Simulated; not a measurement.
# RbCNO: a trial structure relaxed, part 3 of 3

Aim: relax RbCNO from this start, structure listed in a database for this formula (Ima2, No. 46), and see where it ends.

DFT r2SCAN, scalar-relativistic, plane waves, PAW.

## (4) The relaxation

Contents of input.yaml:

```yaml
crystal:
  lattice:
    - [-3.6971435912, 3.1220671262, 3.1512668764]
    - [3.6971435912, -3.1220671262, 3.1512668764]
    - [3.6971435912, 3.1220671262, -3.1512668764]
  atoms:
    - { symbol: Rb, position: [0.2486799364, 0.2486799364, 0.0] }
    - { symbol: Rb, position: [0.2486799364, 0.7486799364, 0.5] }
    - { symbol: C, position: [0.7494078535, 0.0011951299, 0.2482127235] }
    - { symbol: C, position: [0.7529824064, 0.5011951299, 0.7517872765] }
    - { symbol: "N", position: [0.7525395676, 0.1365402957, 0.1159992719] }
    - { symbol: "N", position: [0.0205410238, 0.6365402957, 0.8840007281] }
    - { symbol: O, position: [0.7488953736, 0.863583638, 0.3853117357] }
    - { symbol: O, position: [0.4782719023, 0.363583638, 0.6146882643] }
basis:
  ecutwfc: 500
kpoints:
  mp_grid: { grid: [6, 6, 6] }
hamiltonian:
  xc: r2scan
scf:
  occupations: { method: gaussian, width: 0.02 }
output:
  forces: true
  stress: true
  eigenvalues: true
  write_density: true
  write_potential: true
  elf: true
  volumetric_format: npy
relax:
  adjacent_minimum: "off"
  f_tol: 0.01
  max_steps: 80
  cell: { stress_tol: 0.05 }
```

The run is started by

```console
dft run input.yaml --threads 1 --pin off --max-ram 2560MiB --backend cpu --events-out ev --progress --plain --runs-dir out
```

The program printed:

```text
Warning: RAYON_NUM_THREADS=1 ignored (pool sized by the plan → 1); use --threads N
[... 12 set-up lines as earlier in the session ...]
Crystal: 8 atoms, lattice volume = 145.497 Å³
Basis set: ecut = 500 eV, 3717 PW (Γ), exchange–correlation on 180×180×180 points (64 copies of the dense FFT grid, shifted against one another)
Bands: 32, of which v1, the nominal top of the filled ones, is band 24 counted from 1 (23 counted from 0)
[... 1 set-up line as earlier in the session ...]
Space group: Ima2 (ITA 46), of the structure as read, at distance tolerance 5.3e-5 Å
k-points: 46 of 216 (time reversal used)
[... 16 set-up lines as earlier in the session ...]
SCF iter   1: F=—  HF=-8969.499240 eV  |F-HF|=—  |Δ(HF+E_count)|=         —  Δρ=6.99e-3  dr2=5.22e-2  dr2_τ=9.79e-1  ethr=1.77e-3  ⟨swp⟩=7.6  Hψ=7848  notcnv=0  defer=3
preconditioner: auto → Resta (q_TF=auto, 2.268 Å⁻¹)  ε∞=2.9  [insulator: Δε(μ)=5.247 eV  Ē_g=14.198 eV  σ=0.020 eV  W_gap=1.00  n_scr=26 (ndim 8)  ℏωp=19.5 eV  f_vac=0.072  D(μ)=0.00/eV (n_scr^D=0)  ε∞_Penn≈2.9]
SCF iter   2: F=—  HF=-8969.557256 eV  |F-HF|=—  |Δ(HF+E_count)|=   5.80e-2  Δρ=3.66e-3  dr2=6.51e-3  dr2_τ=1.90e-3  ethr=1.09e-4  ⟨swp⟩=2.6  Hψ=3195  notcnv=0  defer=86
SCF iter   3: F=—  HF=-8969.555149 eV  |F-HF|=—  |Δ(HF+E_count)|=   2.11e-3  Δρ=1.16e-3  dr2=1.22e-3  dr2_τ=3.26e-4  ethr=1.36e-5  ⟨swp⟩=2.0  Hψ=2589  notcnv=0  defer=86
SCF iter   4: F=—  HF=-8969.554876 eV  |F-HF|=—  |Δ(HF+E_count)|=   2.73e-4  Δρ=3.62e-4  dr2=1.38e-4  dr2_τ=2.16e-5  ethr=2.54e-6  ⟨swp⟩=2.0  Hψ=2304  notcnv=0  defer=86
SCF iter   5: F=—  HF=-8969.554870 eV  |F-HF|=—  |Δ(HF+E_count)|=   6.75e-6  Δρ=1.60e-4  dr2=2.86e-5  dr2_τ=5.35e-6  ethr=2.87e-7  ⟨swp⟩=2.0  Hψ=2250  notcnv=0  defer=86
SCF iter   6: F=—  HF=-8969.554982 eV  |F-HF|=—  |Δ(HF+E_count)|=   1.12e-4  Δρ=3.32e-5  dr2=1.40e-6  dr2_τ=1.44e-7  ethr=5.97e-8  ⟨swp⟩=2.0  Hψ=2398  notcnv=0  defer=86
SCF iter   7: F=—  HF=-8969.554983 eV  |F-HF|=—  |Δ(HF+E_count)|=   8.35e-7  Δρ=1.42e-5  dr2=2.00e-7  dr2_τ=2.52e-8  ethr=2.92e-9  ⟨swp⟩=2.0  Hψ=2480  notcnv=0  defer=86
SCF iter   8: F=-8969.554983 eV  HF=-8969.554983 eV  |F-HF|=2.63e-9  |Δ(HF+E_count)|=   1.66e-8  Δρ=2.84e-6  dr2=8.89e-9  dr2_τ=4.88e-10  ethr=2.08e-10  ⟨swp⟩=17.0  Hψ=12684  notcnv=0
SCF 1 converged in 8 iterations: F = -8969.554983 eV  dr2 = 8.89e-9
relax step   1: F+E_penalty+E_count = -8969.55498288 eV  Δ(F+E_penalty+E_count) = +0.000e0 eV  max|allowed force component| = 3.343e-2 eV/Å  Δτ_max = 0.0000 Å  P = +0.023 GPa  Ω = 145.497 Å³  (8 SCF iters, dr2 threshold 1.00e-7 eV, accepted)
Crystal: 8 atoms, lattice volume = 145.361 Å³
Basis set: ecut = 500 eV, 3697 PW (Γ), exchange–correlation on 180×180×180 points (64 copies of the dense FFT grid, shifted against one another)
[... 2 set-up lines as earlier in the session ...]
iter 1 solved again at ethr=2.66e-6 eV; its pass at ethr=3.10e-3 eV (dr2=1.28e-3 eV) is discarded
SCF iter   1: F=—  HF=-8969.554038 eV  |F-HF|=—  |Δ(HF+E_count)|=         —  Δρ=1.50e-3  dr2=1.14e-3  dr2_τ=7.57e-3  ethr=2.66e-6  ⟨swp⟩=2.0  Hψ=7561  notcnv=0
preconditioner: auto → Resta (q_TF=auto, 2.268 Å⁻¹)  ε∞=2.9  [insulator: Δε(μ)=5.220 eV  Ē_g=14.165 eV  σ=0.020 eV  W_gap=1.00  n_scr=26 (ndim 8)  ℏωp=19.5 eV  f_vac=0.073  D(μ)=0.00/eV (n_scr^D=0)  ε∞_Penn≈2.9]
SCF iter   2: F=—  HF=-8969.554904 eV  |F-HF|=—  |Δ(HF+E_count)|=   8.66e-4  Δρ=7.75e-4  dr2=2.56e-4  dr2_τ=3.33e-5  ethr=2.38e-6  ⟨swp⟩=2.0  Hψ=2852  notcnv=0
SCF iter   3: F=—  HF=-8969.554940 eV  |F-HF|=—  |Δ(HF+E_count)|=   3.64e-5  Δρ=2.49e-4  dr2=3.85e-5  dr2_τ=9.17e-6  ethr=5.33e-7  ⟨swp⟩=2.0  Hψ=2417  notcnv=0
SCF iter   4: F=—  HF=-8969.555041 eV  |F-HF|=—  |Δ(HF+E_count)|=   1.01e-4  Δρ=4.80e-5  dr2=2.61e-6  dr2_τ=3.95e-7  ethr=8.03e-8  ⟨swp⟩=2.0  Hψ=2482  notcnv=0
SCF iter   5: F=—  HF=-8969.555042 eV  |F-HF|=—  |Δ(HF+E_count)|=   5.11e-7  Δρ=2.25e-5  dr2=7.46e-7  dr2_τ=1.12e-7  ethr=5.43e-9  ⟨swp⟩=2.0  Hψ=2395  notcnv=0
SCF iter   6: F=-8969.555042 eV  HF=-8969.555042 eV  |F-HF|=4.04e-8  |Δ(HF+E_count)|=   5.02e-8  Δρ=6.09e-6  dr2=4.86e-8  dr2_τ=6.40e-9  ethr=1.46e-10  ⟨swp⟩=9.4  Hψ=12296  notcnv=0
SCF 2 converged in 6 iterations: F = -8969.555042 eV  dr2 = 4.86e-8
relax step   2: F+E_penalty+E_count = -8969.55504170 eV  Δ(F+E_penalty+E_count) = -5.883e-5 eV  max|allowed force component| = 2.031e-2 eV/Å  Δτ_max = 0.0077 Å  P = +0.004 GPa  Ω = 145.361 Å³  energy of the carried Pulay correction = +4.198e-5 eV  (6 SCF iters, dr2 threshold 6.99e-8 eV, accepted)
Crystal: 8 atoms, lattice volume = 145.383 Å³
iter 1 solved again at ethr=9.00e-7 eV; its pass at ethr=3.10e-3 eV (dr2=4.32e-4 eV) is discarded
SCF iter   1: F=—  HF=-8969.554753 eV  |F-HF|=—  |Δ(HF+E_count)|=         —  Δρ=8.48e-4  dr2=3.73e-4  dr2_τ=2.21e-3  ethr=9.00e-7  ⟨swp⟩=2.1  Hψ=7398  notcnv=0
preconditioner: auto → Resta (q_TF=auto, 2.268 Å⁻¹)  ε∞=2.9  [insulator: Δε(μ)=5.219 eV  Ē_g=14.165 eV  σ=0.020 eV  W_gap=1.00  n_scr=26 (ndim 8)  ℏωp=19.5 eV  f_vac=0.073  D(μ)=0.00/eV (n_scr^D=0)  ε∞_Penn≈2.9]
SCF iter   2: F=—  HF=-8969.554987 eV  |F-HF|=—  |Δ(HF+E_count)|=   2.34e-4  Δρ=4.36e-4  dr2=7.81e-5  dr2_τ=1.13e-5  ethr=7.78e-7  ⟨swp⟩=2.0  Hψ=2852  notcnv=0
SCF iter   3: F=—  HF=-8969.554998 eV  |F-HF|=—  |Δ(HF+E_count)|=   1.17e-5  Δρ=1.41e-4  dr2=1.12e-5  dr2_τ=2.80e-6  ethr=1.63e-7  ⟨swp⟩=2.4  Hψ=2227  notcnv=0
SCF iter   4: F=—  HF=-8969.555107 eV  |F-HF|=—  |Δ(HF+E_count)|=   1.08e-4  Δρ=2.10e-5  dr2=4.34e-7  dr2_τ=4.43e-8  ethr=2.34e-8  ⟨swp⟩=2.0  Hψ=2446  notcnv=0
SCF iter   5: F=—  HF=-8969.555107 eV  |F-HF|=—  |Δ(HF+E_count)|=   2.00e-7  Δρ=9.37e-6  dr2=1.17e-7  dr2_τ=1.95e-8  ethr=9.04e-10  ⟨swp⟩=2.0  Hψ=2484  notcnv=0
SCF iter   6: F=-8969.555107 eV  HF=-8969.555107 eV  |F-HF|=6.07e-9  |Δ(HF+E_count)|=   5.68e-9  Δρ=3.83e-6  dr2=2.19e-8  dr2_τ=2.71e-9  ethr=5.37e-11  ⟨swp⟩=8.4  Hψ=11066  notcnv=0
SCF 3 converged in 6 iterations: F = -8969.555107 eV  dr2 = 2.19e-8
relax step   3: F+E_penalty+E_count = -8969.55510683 eV  Δ(F+E_penalty+E_count) = -6.513e-5 eV  max|allowed force component| = 1.425e-2 eV/Å  Δτ_max = 0.0043 Å  P = +0.003 GPa  Ω = 145.383 Å³  energy of the carried Pulay correction = +3.514e-5 eV  (6 SCF iters, dr2 threshold 2.58e-8 eV, accepted)
Crystal: 8 atoms, lattice volume = 145.376 Å³
iter 1 solved again at ethr=2.30e-8 eV; its pass at ethr=3.10e-3 eV (dr2=1.10e-5 eV) is discarded
SCF iter   1: F=—  HF=-8969.555118 eV  |F-HF|=—  |Δ(HF+E_count)|=         —  Δρ=1.25e-4  dr2=9.27e-6  dr2_τ=5.31e-5  ethr=2.30e-8  ⟨swp⟩=2.5  Hψ=7851  notcnv=0
SCF iter   2: F=—  HF=-8969.555122 eV  |F-HF|=—  |Δ(HF+E_count)|=   4.10e-6  Δρ=6.43e-5  dr2=1.95e-6  dr2_τ=2.61e-7  ethr=1.93e-8  ⟨swp⟩=2.0  Hψ=2467  notcnv=0
SCF iter   3: F=—  HF=-8969.555122 eV  |F-HF|=—  |Δ(HF+E_count)|=   4.84e-8  Δρ=2.08e-5  dr2=3.09e-7  dr2_τ=7.91e-8  ethr=4.06e-9  ⟨swp⟩=2.6  Hψ=2247  notcnv=0
SCF iter   4: F=—  HF=-8969.555122 eV  |F-HF|=—  |Δ(HF+E_count)|=   1.12e-8  Δρ=3.87e-6  dr2=1.45e-8  dr2_τ=1.46e-9  ethr=6.45e-10  ⟨swp⟩=2.0  Hψ=2392  notcnv=0
SCF iter   5: F=-8969.555122 eV  HF=-8969.555122 eV  |F-HF|=4.70e-9  |Δ(HF+E_count)|=   7.81e-9  Δρ=2.38e-6  dr2=8.11e-9  dr2_τ=1.01e-9  ethr=2.64e-11  ⟨swp⟩=9.2  Hψ=9684  notcnv=0
SCF 4 converged in 5 iterations: F = -8969.555122 eV  dr2 = 8.11e-9
relax step   4: F+E_penalty+E_count = -8969.55512238 eV  Δ(F+E_penalty+E_count) = -1.555e-5 eV  max|allowed force component| = 1.133e-2 eV/Å  Δτ_max = 0.0008 Å  P = -0.000 GPa  Ω = 145.376 Å³  energy of the carried Pulay correction = +3.726e-5 eV  (5 SCF iters, dr2 threshold 1.27e-8 eV, accepted)
Crystal: 8 atoms, lattice volume = 145.370 Å³
Basis set: ecut = 500 eV, 3693 PW (Γ), exchange–correlation on 180×180×180 points (64 copies of the dense FFT grid, shifted against one another)
iter 1 solved again at ethr=8.24e-9 eV; its pass at ethr=3.10e-3 eV (dr2=3.95e-6 eV) is discarded
SCF iter   1: F=—  HF=-8969.555134 eV  |F-HF|=—  |Δ(HF+E_count)|=         —  Δρ=6.96e-5  dr2=2.77e-6  dr2_τ=2.53e-5  ethr=8.24e-9  ⟨swp⟩=3.1  Hψ=8326  notcnv=0
SCF iter   2: F=—  HF=-8969.555140 eV  |F-HF|=—  |Δ(HF+E_count)|=   5.82e-6  Δρ=3.58e-5  dr2=8.46e-7  dr2_τ=4.71e-8  ethr=5.78e-9  ⟨swp⟩=2.0  Hψ=2542  notcnv=0
SCF iter   3: F=—  HF=-8969.555140 eV  |F-HF|=—  |Δ(HF+E_count)|=   4.39e-8  Δρ=1.05e-5  dr2=1.49e-7  dr2_τ=2.99e-8  ethr=1.76e-9  ⟨swp⟩=2.0  Hψ=2392  notcnv=0
SCF iter   4: F=—  HF=-8969.555140 eV  |F-HF|=—  |Δ(HF+E_count)|=   9.56e-9  Δρ=3.52e-6  dr2=1.22e-8  dr2_τ=1.29e-9  ethr=3.10e-10  ⟨swp⟩=2.0  Hψ=2392  notcnv=0
SCF iter   5: F=-8969.555140 eV  HF=-8969.555140 eV  |F-HF|=1.17e-9  |Δ(HF+E_count)|=   5.56e-9  Δρ=1.53e-6  dr2=3.50e-9  dr2_τ=4.16e-10  ethr=1.67e-11  ⟨swp⟩=9.7  Hψ=9766  notcnv=0
SCF 5 converged in 5 iterations: F = -8969.555140 eV  dr2 = 3.50e-9
relax step   5: F+E_penalty+E_count = -8969.55513994 eV  Δ(F+E_penalty+E_count) = -1.756e-5 eV  max|allowed force component| = 3.029e-3 eV/Å  Δτ_max = 0.0007 Å  P = -0.002 GPa  Ω = 145.370 Å³  energy of the carried Pulay correction = +3.917e-5 eV  (5 SCF iters, dr2 threshold 8.02e-9 eV, accepted)
[... 1 set-up line as earlier in the session ...]
iter 1 solved again at ethr=1.60e-7 eV; its pass at ethr=3.10e-3 eV (dr2=7.70e-5 eV) is discarded
SCF iter   1: F=—  HF=-8969.554997 eV  |F-HF|=—  |Δ(HF+E_count)|=         —  Δρ=3.16e-6  dr2=4.41e-9  dr2_τ=6.41e-9  ethr=1.60e-7  ⟨swp⟩=4.0  Hψ=12800  notcnv=0
eigensolver tolerance schedule: the retry pair's looser diagonalisation over-reported the residual by 17441.00 of it (diagonalisation noise at 9.22 of the residual, at the tolerance the schedule requests for it); recorded, not acted on — ethr = c·dr2/N_el stays at c = 1.0e-1
preconditioner: auto → Resta (q_TF=auto, 2.268 Å⁻¹)  ε∞=2.9  [insulator: Δε(μ)=5.219 eV  Ē_g=14.164 eV  σ=0.020 eV  W_gap=1.00  n_scr=26 (ndim 8)  ℏωp=19.5 eV  f_vac=0.073  D(μ)=0.00/eV (n_scr^D=0)  ε∞_Penn≈2.9]
SCF iter   2: F=—  HF=-8969.555101 eV  |F-HF|=—  |Δ(HF+E_count)|=   1.05e-4  Δρ=1.67e-6  dr2=1.08e-9  dr2_τ=8.66e-10  ethr=9.19e-12  ⟨swp⟩=4.8  Hψ=4580  notcnv=0
SCF iter   3: F=—  HF=-8969.555101 eV  |F-HF|=—  |Δ(HF+E_count)|=   1.40e-9  Δρ=8.51e-7  dr2=3.77e-10  dr2_τ=1.12e-10  ethr=2.25e-12  ⟨swp⟩=2.7  Hψ=2317  notcnv=0
SCF iter   4: F=-8969.555101 eV  HF=-8969.555101 eV  |F-HF|=3.46e-11  |Δ(HF+E_count)|=  5.89e-10  Δρ=2.54e-7  dr2=7.40e-11  dr2_τ=2.91e-11  ethr=1.00e-12  ⟨swp⟩=6.8  Hψ=9368  notcnv=0
SCF 6 converged in 4 iterations: F = -8969.555101 eV  dr2 = 7.40e-11
relax step   6: F+E_penalty+E_count = -8969.55510140 eV  Δ(F+E_penalty+E_count) = +3.853e-5 eV  max|allowed force component| = 3.023e-3 eV/Å  Δτ_max = 0.0000 Å  P = -0.002 GPa  Ω = 145.370 Å³  stress off target by 7.31e-3 GPa  SCF on the basis re-selected at this cell (its energy is not comparable with the rows above)  (4 SCF iters)
basis re-selected at this cell: Δ(F+E_penalty+E_count) = +3.853e-5 eV, ΔP = +0.000 GPa vs the last step (what re-selecting the basis moved, of the pressure what is left beyond the Pulay correction that the steps carried, after the strain that the cell walked since its last selection, with what the two solves' SCF thresholds leave and, on support functions, any second-order correction that the steps lacked; it is no measure of the basis error at this ecutwfc). This SCF's stress stands 7.31e-3 GPa from its target on what of the cell is left free (relax.cell.stress_tol is 5.00e-2 GPa) and its largest allowed force component is 3.02e-3 eV/Å (relax.f_tol is 1.00e-2 eV/Å): within both
SCF converged after 4 iterations
Free energy (F): -8969.555101 eV
Harris-Foulkes:  -8969.555101 eV  (|F-HF|=3.46e-11)
Internal energy: -8969.555101 eV  (E = F + TS)
E sigma→0 (E₀):  -8969.555101 eV
Fermi energy:    4.511004 eV
--- Per-component energies (eV) ---
  E_band       = -340.802290
  E_kinetic    = 1175.976883
  E_local      = -2881.397656  (includes V_loc(G=0)·N_el)
  E_nonlocal   = 587.847997
  E_hartree    = 870.101393
  E_xc         = -605.968451
  E_vxc        = -810.923334  (∫ρ·V_xc dr)
  E_paw        = -6049.642152  (= ΣΔE_a)
  E_vpaw       = -202.405885  (= ΣTr[D̂ρ^β])
  E_aug_tail   = 0.002104  (compensation charges beyond the density's cutoff)
  E_vtau       = 49.894945  (kinetic-family band-sum trace: ∫τ·v_τ [+ j·A + Jᵃ·Aᵃ] dr)
  E_ewald      = -2066.008806
  E_core_change = -0.466413  (= ΣΔE_core)
  E_smearing   = -0.000000  (= −TS)
  E_closure    = 0.000000  (closes the sum)
  Σ components = -8969.555101   (vs F -8969.555101, Δ=0.00e0)
--- Forces (eV/Å), atoms counted from 1 ---
  atom   1  Rb    -0.00000000    -0.00000000     0.00022890
  atom   2  Rb     0.00000000     0.00000000     0.00022890
  atom   3  C     -0.00000000     0.00272450     0.00301943
  atom   4  C     -0.00000000    -0.00272450     0.00301943
  atom   5  N     -0.00000000     0.00054919    -0.00285111
  atom   6  N     -0.00000000    -0.00054919    -0.00285111
  atom   7  O      0.00000000    -0.00222280    -0.00041239
  atom   8  O      0.00000000     0.00222280    -0.00041239
  max |Σ_I F_I| component: 3.03e-5 eV/Å
--- Stress (GPa, compression-positive) ---
        0.003638      -0.000000      -0.000000
       -0.000000      -0.003556       0.000000
       -0.000000       0.000000      -0.007313
  P = ⅓ Tr σ = -0.0024 GPa (-0.024 kbar)
--- Band table (eV; the first three rows and the last of 46) ---
  k-point 0: bands = ["-23.2846", "-23.1901", "-19.6872", "-19.6296", "-14.6573", "-14.5974", "-7.2671", "-6.8602", "-6.8508", "-6.8059", "-6.8044", "-6.5057", "-4.6148", "-4.5067", "-2.7373", "-2.4904", "-2.4752", "-2.1894", "-0.9998", "-0.9620", "1.6106", "1.6292", "1.7391", "1.8208", "7.1206", "9.6229", "9.7689", "10.1176", "10.1242", "10.4976", "10.5038", "11.8245"]
  k-point 1: bands = ["-23.2775", "-23.1957", "-19.6873", "-19.6327", "-14.6615", "-14.5967", "-7.2240", "-6.8739", "-6.8549", "-6.8074", "-6.7981", "-6.5613", "-4.5921", "-4.4768", "-2.6847", "-2.4820", "-2.4495", "-2.2449", "-1.0159", "-0.9399", "1.5711", "1.6224", "1.7013", "1.8121", "7.4386", "9.5197", "9.6139", "10.0228", "10.3101", "10.3591", "10.7784", "11.5967"]
  k-point 2: bands = ["-23.2586", "-23.2115", "-19.6861", "-19.6404", "-14.6697", "-14.5952", "-7.1054", "-6.8872", "-6.8520", "-6.8243", "-6.8018", "-6.6989", "-4.5403", "-4.4142", "-2.5777", "-2.5062", "-2.4055", "-2.3318", "-1.0151", "-0.9038", "1.4614", "1.6362", "1.6608", "1.7593", "8.2689", "9.2687", "9.5255", "9.9492", "10.1293", "10.3790", "10.8779", "11.5943"]
  k-point 45: bands = ["-23.2571", "-23.2061", "-19.6854", "-19.6526", "-14.6468", "-14.6400", "-7.3291", "-6.9895", "-6.9769", "-6.6866", "-6.6717", "-6.4362", "-4.5103", "-4.2173", "-2.9370", "-2.4928", "-2.4657", "-2.1979", "-0.8721", "-0.7479", "1.1201", "1.5897", "1.7250", "1.9014", "8.4966", "8.6439", "9.3758", "9.4478", "9.4792", "10.6723", "10.7308", "10.7887"]
--- Relaxed structure (5 steps of the walk, 5 accepted, 1 SCFs on fresh bases) ---
  F+E_penalty+E_count = -8969.55510140 eV   max|allowed force component| = 3.023e-3 eV/Å   (the final SCF, on the basis selected at the relaxed cell)
  cell:  # Å, volume = 145.3702 Å³
    - [-3.692872518038506, 3.1212893409967855, 3.15295066113634]
    - [3.692872518038506, -3.1212893409967855, 3.15295066113634]
    - [3.692872518038506, 3.1212893409967855, -3.15295066113634]
  atoms:
    - { symbol: Rb, position: [0.2483999390539582, 0.2483999390539582, 1.3565258417190882e-20] }
    - { symbol: Rb, position: [0.24839993905395832, 0.7483999390539582, 0.5] }
    - { symbol: C, position: [0.750183817169743, 0.0014109984329215008, 0.24877281873682153] }
    - { symbol: C, position: [0.7526381796961, 0.5014109984329214, 0.7512271812631787] }
    - { symbol: N, position: [0.7527966283688823, 0.1365169300901281, 0.11627969827875423] }
    - { symbol: N, position: [0.020237231811373838, 0.6365169300901279, 0.8837203017212457] }
    - { symbol: O, position: [0.7494119561513314, 0.8636711324229925, 0.38574082372833884] }
    - { symbol: O, position: [0.4779303086946538, 0.36367113242299254, 0.6142591762716613] }
```

Run time: 4.2 min. Hardware: 1 thread of Arm Neoverse V2, shared host; peak memory 0.81 GiB.

Relaxation path:

```csv
step,E - E(step 1) (eV/cell),largest force component (eV/Å),pressure (GPa),volume (Å³)
1,0.0000,0.0334,0.02,145.50
2,-0.0001,0.0203,0.00,145.36
3,-0.0001,0.0142,0.00,145.38
4,-0.0001,0.0113,0.00,145.38
5,-0.0002,0.0030,0.00,145.37
6,-0.0001,0.0030,0.00,145.37
```

Step 1 is the start. Step 6 repeats the geometry before it on a plane-wave basis chosen anew for that cell, so its energy need not be comparable with the rows above.

Lengths and angles in the start's conventional setting:

|  | before | after | change |
| --- | --- | --- | --- |
| a (Å) | 7.394 | 7.386 | -0.1 % |
| b (Å) | 6.244 | 6.243 | 0.0 % |
| c (Å) | 6.303 | 6.306 | +0.1 % |
| volume (Å³/atom) | 18.19 | 18.17 | -0.1 % |
| shortest distance (Å) | 1.187 | 1.187 | 0.0 % |
| space group (0.01 Å) | Ima2 | Ima2 | same |

Forces and stress were held to the start's 4 operations: a distortion of lower symmetry was not tested.

The maps below are laid out on this run's own conventional cell (a, b, c = 7.386, 6.243, 6.306 Å).

Density in a lattice plane of the grid's cell (edges 6.24 and 6.31 Å, at 0.250 of the third edge), which holds C and N and O.

Values in e/Å³, 12 rows by 12 columns:
```
0.73 0.17 0.04 0.04 0.08 0.08 0.04 0.03 0.11 0.83 3.46 2.82
1.81 0.57 0.13 0.04 0.02 0.02 0.02 0.03 0.10 0.66 2.70 3.37
1.71 1.50 0.61 0.16 0.04 0.02 0.03 0.03 0.05 0.19 0.68 1.76
1.51 3.92 4.36 0.73 0.09 0.02 0.03 0.03 0.03 0.05 0.16 0.55
0.63 4.45 5.68 0.86 0.09 0.03 0.05 0.11 0.11 0.06 0.04 0.13
0.17 0.72 0.84 0.21 0.04 0.05 0.20 0.71 0.85 0.27 0.06 0.04
0.04 0.08 0.08 0.04 0.04 0.17 0.73 2.81 3.47 0.83 0.11 0.03
0.02 0.02 0.02 0.04 0.13 0.57 1.81 3.37 2.69 0.66 0.10 0.03
0.03 0.02 0.04 0.16 0.61 1.50 1.70 1.76 0.68 0.19 0.05 0.03
0.03 0.02 0.09 0.73 4.36 3.92 1.51 0.55 0.16 0.05 0.03 0.03
0.05 0.03 0.09 0.86 5.69 4.44 0.63 0.13 0.04 0.06 0.11 0.11
0.20 0.05 0.04 0.21 0.84 0.72 0.17 0.04 0.06 0.27 0.85 0.71
```
Columns run along the first of these edges and rows up along the second, over one cell in 12 and 12 even steps from the bottom left corner. Atoms in the plane (fractional): C at (1.00, 0.75), C at (0.50, 0.25), N at (0.87, 0.89), N at (0.63, 0.39), O at (0.14, 0.61), O at (0.36, 0.11).

ELF in the same plane.

Ten even steps from '0' (0.00) to '9' (0.91):
```
763000146764200048999888
875200001110000159995148
986410000000000058985268
446532100000000026888887
027766520000000013678983
478788861000000000246774
786469973000000000013556
786469973000012331000124
689889851001367887410013
589998620014689999961001
246764100036788899984000
001110000257884159995100
000000001468986258985000
000000123564478888863000
000002566772038987631000
000016888787447764200000
000037996468765531000000
000037996468742100013321
310015898898631001478876
641002689998510016999998
```
Columns run along the first of these edges and rows up along the second, over one cell in 24 and 20 even steps from the bottom left corner. Atoms in the plane (fractional): C at (1.00, 0.75), C at (0.50, 0.25), N at (0.87, 0.89), N at (0.63, 0.39), O at (0.14, 0.61), O at (0.36, 0.11).

Both are smooth fields of the valence electrons: close to the nuclei they are not physical.

The highest ELF values outside the cores: 0.92 beside N, off the lines to its neighbours, 0.7 Å from N; 0.88 beside O, off the lines to its neighbours, 0.6 Å from O; 0.85 on the C–O line, 0.6 Å from C.

## (5) Results

The summary covers parts 1 to 3. Changes of volume or cell count from the first structure of part 1.

Formation energies count from the elements, computed with the same settings in runs not shown here.

```
                          quantity                                                                      value
               cell (conventional)  a = 7.386 Å, b = 6.243 Å, c = 6.306 Å, α = 90.00°, β = 90.00°, γ = 90.00°
                       space group                                                              Ima2 (No. 46)
                            volume                                                              18.17 Å³/atom
                   gap on the mesh                                                                    5.22 eV
formation energy from the elements                                                             -1.079 eV/atom
```

The space group stayed Ima2, and from the first guess the volume went from 19.27 to 18.17 Å³/atom. With -1.08 eV/atom it lies under the elements, which doesn't yet make it stable against other compounds of them.

These are semilocal Kohn-Sham gaps, which aren't the measured quantity. Such gaps usually fall short of the measured ones.
